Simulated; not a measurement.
# Pt2W: guest atoms put in, part 3 of 3

The task, for Pt2W: relax the crystal and put H on empty sites and find the uptake energy and the swelling.

DFT PBE, scalar-relativistic, plane waves, PAW. Earlier steps stand in the parts before.

### 9 More of the same log: 2 H put on empty site 1 of 1 host cells, relaxed

Output, continued:

```text
iter 1 solved again at ethr=4.65e-8 eV; its pass at ethr=3.10e-3 eV (dr2=2.42e-5 eV) is discarded
SCF iter   1: F=—  HF=-35461.921731 eV  |F-HF|=—  |Δ(HF+E_count)|=         —  Δρ=2.15e-4  dr2=1.90e-5  ethr=4.65e-8  ⟨swp⟩=2.1  Hψ=37816  notcnv=0
preconditioner: auto → Kerker (q_TF=auto, 2.726 Å⁻¹)  [metal: Δε(μ)=0.005 eV  Ē_g=7.374 eV  σ=0.100 eV  W_gap=0.03  n_scr=18 (ndim 8)  ℏωp=27.2 eV  f_vac=0.000  D(μ)=2.65/eV (n_scr^D=28)]
SCF iter   2: F=—  HF=-35461.921725 eV  |F-HF|=—  |Δ(HF+E_count)|=   6.36e-6  Δρ=1.16e-4  dr2=6.44e-6  ethr=3.65e-8  ⟨swp⟩=1.0  Hψ=8960  notcnv=0
SCF iter   3: F=—  HF=-35461.921724 eV  |F-HF|=—  |Δ(HF+E_count)|=   1.36e-6  Δρ=1.55e-5  dr2=2.40e-7  ethr=1.24e-8  ⟨swp⟩=1.4  Hψ=9830  notcnv=0
iter 4 did not close the SCF: its close was put off for the readings that it lacked (scf_convergence_deferred on its scf_iter line)
SCF iter   4: F=-35461.921723 eV  HF=-35461.921723 eV  |F-HF|=7.89e-9  |Δ(HF+E_count)|=   8.62e-8  Δρ=4.34e-6  dr2=1.27e-8  ethr=4.61e-10  ⟨swp⟩=2.3  Hψ=12041  notcnv=0
iter 5 did not close the SCF: its close was put off for the readings that it lacked (scf_convergence_deferred on its scf_iter line)
SCF iter   5: F=-35461.921723 eV  HF=-35461.921723 eV  |F-HF|=1.46e-10  |Δ(HF+E_count)|=   3.41e-9  Δρ=1.13e-6  dr2=5.17e-10  ethr=2.44e-11  ⟨swp⟩=2.0  Hψ=12858  notcnv=0
SCF iter   6: F=-35461.921723 eV  HF=-35461.921723 eV  |F-HF|=1.46e-11  |Δ(HF+E_count)|=  1.46e-11  Δρ=2.21e-7  dr2=2.51e-11  ethr=1.00e-12  ⟨swp⟩=1.0  Hψ=22300  notcnv=0
SCF 5 converged in 6 iterations: F = -35461.921723 eV  dr2 = 2.51e-11
relax step   5: F+E_penalty+E_count = -35461.92172341 eV  Δ(F+E_penalty+E_count) = -3.596e-5 eV  max|allowed force component| = 3.630e-3 eV/Å  Δτ_max = 0.0009 Å  P = +0.016 GPa  Ω = 52.312 Å³  energy of the carried Pulay correction = +2.628e-5 eV  (6 SCF iters, dr2 threshold 1.26e-7 eV, accepted)
Initial wavefunctions: pseudopotential atomic-orbital guess (no wavefunctions were taken with the density)
iter 1 solved again at ethr=2.09e-8 eV; its pass at ethr=3.10e-3 eV (dr2=1.08e-5 eV) is discarded
SCF iter   1: F=—  HF=-35461.921675 eV  |F-HF|=—  |Δ(HF+E_count)|=         —  Δρ=5.81e-5  dr2=5.25e-8  ethr=2.09e-8  ⟨swp⟩=4.0  Hψ=56566  notcnv=0
preconditioner: auto → Kerker (q_TF=auto, 2.726 Å⁻¹)  [metal: Δε(μ)=0.006 eV  Ē_g=7.374 eV  σ=0.100 eV  W_gap=0.03  n_scr=18 (ndim 8)  ℏωp=27.2 eV  f_vac=0.000  D(μ)=2.65/eV (n_scr^D=28)]
SCF iter   2: F=—  HF=-35461.921676 eV  |F-HF|=—  |Δ(HF+E_count)|=   5.74e-7  Δρ=2.96e-5  dr2=1.33e-8  ethr=1.01e-10  ⟨swp⟩=2.3  Hψ=14973  notcnv=0
iter 3 did not close the SCF: its close was put off for the readings that it lacked (scf_convergence_deferred on its scf_iter line)
SCF iter   3: F=-35461.921677 eV  HF=-35461.921677 eV  |F-HF|=2.11e-10  |Δ(HF+E_count)|=   9.45e-7  Δρ=8.00e-7  dr2=9.16e-11  ethr=2.56e-11  ⟨swp⟩=2.7  Hψ=12862  notcnv=0
iter 4 did not close the SCF: its close was put off for the readings that it lacked (scf_convergence_deferred on its scf_iter line)
SCF iter   4: F=-35461.921677 eV  HF=-35461.921677 eV  |F-HF|=2.18e-11  |Δ(HF+E_count)|=  2.55e-10  Δρ=1.22e-7  dr2=4.28e-12  ethr=1.00e-12  ⟨swp⟩=1.1  Hψ=9062  notcnv=0
iter 5 did not close the SCF: its close was put off for the readings that it lacked (scf_convergence_deferred on its scf_iter line)
SCF iter   5: F=-35461.921677 eV  HF=-35461.921677 eV  |F-HF|=7.28e-12  |Δ(HF+E_count)|=  7.28e-12  Δρ=3.79e-8  dr2=4.08e-13  ethr=1.00e-12  ⟨swp⟩=1.0  Hψ=8960  notcnv=0
iter 6 did not close the SCF: its close was put off for the readings that it lacked (scf_convergence_deferred on its scf_iter line)
SCF iter   6: F=-35461.921677 eV  HF=-35461.921677 eV  |F-HF|=0.00e0  |Δ(HF+E_count)|=  7.28e-12  Δρ=4.59e-9  dr2=1.57e-14  ethr=1.00e-12  ⟨swp⟩=1.0  Hψ=8960  notcnv=0
SCF iter   7: F=-35461.921677 eV  HF=-35461.921677 eV  |F-HF|=7.28e-12  |Δ(HF+E_count)|=  7.28e-12  Δρ=1.58e-9  dr2=1.20e-15  ethr=1.00e-12  ⟨swp⟩=1.0  Hψ=19050  notcnv=0
SCF 6 converged in 7 iterations: F = -35461.921677 eV  dr2 = 1.20e-15
relax step   6: F+E_penalty+E_count = -35461.92167682 eV  Δ(F+E_penalty+E_count) = +4.659e-5 eV  max|allowed force component| = 3.658e-3 eV/Å  Δτ_max = 0.0000 Å  P = +0.017 GPa  Ω = 52.312 Å³  stress off target by 7.46e-2 GPa  SCF on the basis re-selected at this cell (its energy is not comparable with the rows above)  (7 SCF iters)
basis re-selected at this cell: Δ(F+E_penalty+E_count) = +4.659e-5 eV, ΔP = +0.000 GPa vs the last step (what re-selecting the basis moved, of the pressure what is left beyond the Pulay correction that the steps carried, after the strain that the cell walked since its last selection, with what the two solves' SCF thresholds leave and, on support functions, any second-order correction that the steps lacked; it is no measure of the basis error at this ecutwfc). This SCF's stress stands 7.46e-2 GPa from its target on what of the cell is left free (relax.cell.stress_tol is 1.20e-1 GPa) and its largest allowed force component is 3.66e-3 eV/Å (relax.f_tol is 2.50e-2 eV/Å): within both
SCF converged after 7 iterations
Free energy (F): -35461.921677 eV
Harris-Foulkes:  -35461.921677 eV  (|F-HF|=7.28e-12)
Internal energy: -35461.908430 eV  (E = F + TS)
E sigma→0 (E₀):  -35461.915053 eV
Entropy (-TS):   -0.013247 eV (-2.649 meV/atom)
Fermi energy:    21.275623 eV
--- Per-component energies (eV) ---
  E_band       = -433.794624
  E_kinetic    = 1754.202891
  E_local      = -3919.899134  (includes V_loc(G=0)·N_el)
  E_nonlocal   = 402.542336
  E_hartree    = 1450.897883
  E_xc         = -809.328183
  E_vxc        = -868.982137  (∫ρ·V_xc dr)
  E_paw        = -27471.533354  (= ΣΔE_a)
  E_vpaw       = -703.452629  (= ΣTr[D̂ρ^β])
  E_aug_tail   = -0.001718  (compensation charges beyond the density's cutoff)
  E_ewald      = -6868.789151
  E_smearing   = -0.013247  (= −TS)
  E_closure    = 0.000000  (closes the sum)
  Σ components = -35461.921677   (vs F -35461.921677, Δ=0.00e0)
--- Forces (eV/Å), atoms counted from 1 ---
  atom   1  Pt     0.00000000     0.00000000     0.00278392
  atom   2  Pt     0.00000000     0.00000000    -0.00278392
  atom   3  W      0.00000000     0.00000000     0.00000000
  atom   4  H      0.00000000     0.00000000    -0.00365750
  atom   5  H      0.00000000     0.00000000     0.00365750
  max |Σ_I F_I| component: 4.34e-19 eV/Å
--- Stress (GPa, compression-positive) ---
        0.074591       0.000000       0.000000
        0.000000      -0.045670       0.000000
        0.000000       0.000000       0.020961
  P = ⅓ Tr σ = 0.0166 GPa (0.166 kbar)
--- Band table (eV; the first three rows and the last of 280) ---
  k-point 0: bands = ["-77.6384", "-77.6237", "-53.5269", "-32.0597", "-31.9590", "-31.8727", "-31.8725", "-31.6892", "-31.6582", "-17.8476", "-17.7876", "-17.4853", "9.1267", "13.3516", "14.9703", "15.8776", "16.3868", "16.9782", "17.1530", "17.3585", "17.9027", "18.3975", "18.7606", "18.9695", "19.4961", "19.8108", "21.1358", "22.4667", "22.9568", "25.7124", "25.8715", "27.9659"]
  k-point 1: bands = ["-77.6378", "-77.6238", "-53.5254", "-32.0584", "-31.9568", "-31.8745", "-31.8723", "-31.6950", "-31.6674", "-17.8430", "-17.7858", "-17.5180", "9.3622", "13.3072", "15.0806", "15.9747", "16.2515", "16.9169", "17.0928", "17.3168", "17.8829", "18.3959", "18.5569", "18.8157", "19.7919", "19.9414", "20.8491", "22.9117", "23.1206", "25.8260", "25.9398", "27.1634"]
  k-point 2: bands = ["-77.6364", "-77.6238", "-53.5213", "-32.0544", "-31.9503", "-31.8807", "-31.8720", "-31.7107", "-31.6919", "-17.8307", "-17.7803", "-17.6062", "10.0345", "13.1902", "15.3160", "15.8669", "16.1160", "16.9220", "16.9561", "17.1848", "17.9081", "18.0542", "18.8912", "18.9317", "19.7498", "19.7907", "21.0014", "22.6101", "24.1126", "25.7812", "25.8249", "26.9763"]
  k-point 279: bands = ["-77.6318", "-77.6303", "-53.5270", "-32.0128", "-31.9740", "-31.9191", "-31.8574", "-31.7017", "-31.6457", "-17.8530", "-17.7864", "-17.4848", "10.6421", "11.6268", "14.1296", "15.0227", "16.1969", "17.0421", "17.4693", "17.8998", "17.9707", "18.5966", "18.9388", "18.9972", "19.7920", "21.7372", "21.8255", "22.0836", "22.2016", "23.2129", "25.1624", "27.8050"]
--- Relaxed structure (5 steps of the walk, 5 accepted, 1 SCFs on fresh bases) ---
  F+E_penalty+E_count = -35461.92167682 eV   max|allowed force component| = 3.658e-3 eV/Å   (the final SCF, on the basis selected at the relaxed cell)
  cell:  # Å, volume = 52.3120 Å³
    - [-1.483466155685043, 2.0571315009493594, 4.285499081165632]
    - [1.483466155685043, -2.0571315009493594, 4.285499081165632]
    - [1.483466155685043, 2.0571315009493594, -4.285499081165632]
  atoms:
    - { symbol: Pt, position: [0.6599418816547665, 0.6599418816547665, 0.0] }
    - { symbol: Pt, position: [0.3400581183452334, 0.3400581183452334, 0.0] }
    - { symbol: W, position: [-1.4804041371499324e-20, -1.4804041371499324e-20, 0.0] }
    - { symbol: H, position: [0.8659076441175775, 0.3659076441175774, 0.49999999999999994] }
    - { symbol: H, position: [0.1340923558824224, 0.6340923558824224, 0.5] }
```

Wall time 58 s (2 threads of Arm Neoverse V2, shared host); peak memory 0.62 GiB.

Relaxation path:

| step | energy from step 1 (eV/cell) | largest force component (eV/Å) | pressure (GPa) | volume (Å³) |
| --- | --- | --- | --- | --- |
| 1 | 0.0000 | 0.0757 | -0.16 | 52.34 |
| 2 | -0.0016 | 0.0291 | 0.21 | 52.23 |
| 3 | -0.0020 | 0.0028 | -0.30 | 52.38 |
| 4 | -0.0022 | 0.0110 | 0.11 | 52.30 |
| 5 | -0.0022 | 0.0036 | 0.02 | 52.31 |
| 6 | -0.0022 | 0.0037 | 0.02 | 52.31 |

Step 1 is the start. Step 6 repeats the geometry before on a plane-wave basis chosen anew for that cell, so the energy can jump there without any move; the table keeps such jumps.

| input's cell | before | after | change |
| --- | --- | --- | --- |
| a (Å) | 4.994 | 4.980 | -0.3 % |
| b (Å) | 4.994 | 4.980 | -0.3 % |
| c (Å) | 4.994 | 4.980 | -0.3 % |
| α (°) | 145.61 | 145.34 | -0.27° |
| β (°) | 131.28 | 131.20 | -0.08° |
| γ (°) | 61.00 | 61.24 | +0.24° |
| volume (Å³/atom) | 10.47 | 10.46 | -0.1 % |

The largest move, 0.02 Å, apart from the change of the cell, is shared by several atoms, H4 among them.

### 10 Comparison

Reference energies from separate runs at this level: half an H2 molecule -15.872 eV an atom. All energies are at zero smearing, without zero-point or thermal terms.

| case | formula | energy (eV/cell) | energy per guest taken up (eV) | ΔV (%) | Δ of the computed cell's vectors (%) | space group | gap (eV) |
| --- | --- | --- | --- | --- | --- | --- | --- |
| 2 H put on empty site 1 in one host cell | H2Pt2W | -35461.9151 | 0.86 | +12.7 | +3.0 +3.0 +3.0 | Immm | 0 |

Surroundings of the first guest after relaxing: case 1, 4 host atoms (PtW) from 1.88 Å.

### 11 What came out

The summary covers parts 1 to 3. Changes of volume or cell count from the first structure of part 1.

| quantity | value |
| --- | --- |
| relaxed cell (conventional) | a = 2.794 Å, b = 3.978 Å, c = 8.353 Å, α = 90.00°, β = 90.00°, γ = 90.00° |
| space group (0.01 Å) | Immm (No. 71) |
| volume | 15.47 Å³/atom |
| formation energy (elements from runs with the same settings, not shown) | -0.34 eV/atom |
| 2 H put on empty site 1 in one host cell | 0.86 eV, volume +12.7 %, gap 0 eV |

What this shows: The cell grew by 1.7 % in volume on relaxing. Uptake of H from half an H2 molecule is unfavourable in every case, by 0.86 eV at least, with the volume changing by +12.7 %. Zero-point motion, left out here, shifts hydrogen's energies by up to about a tenth of an eV and can change the order of sites. Spin-orbit coupling is left out for Pt, W.
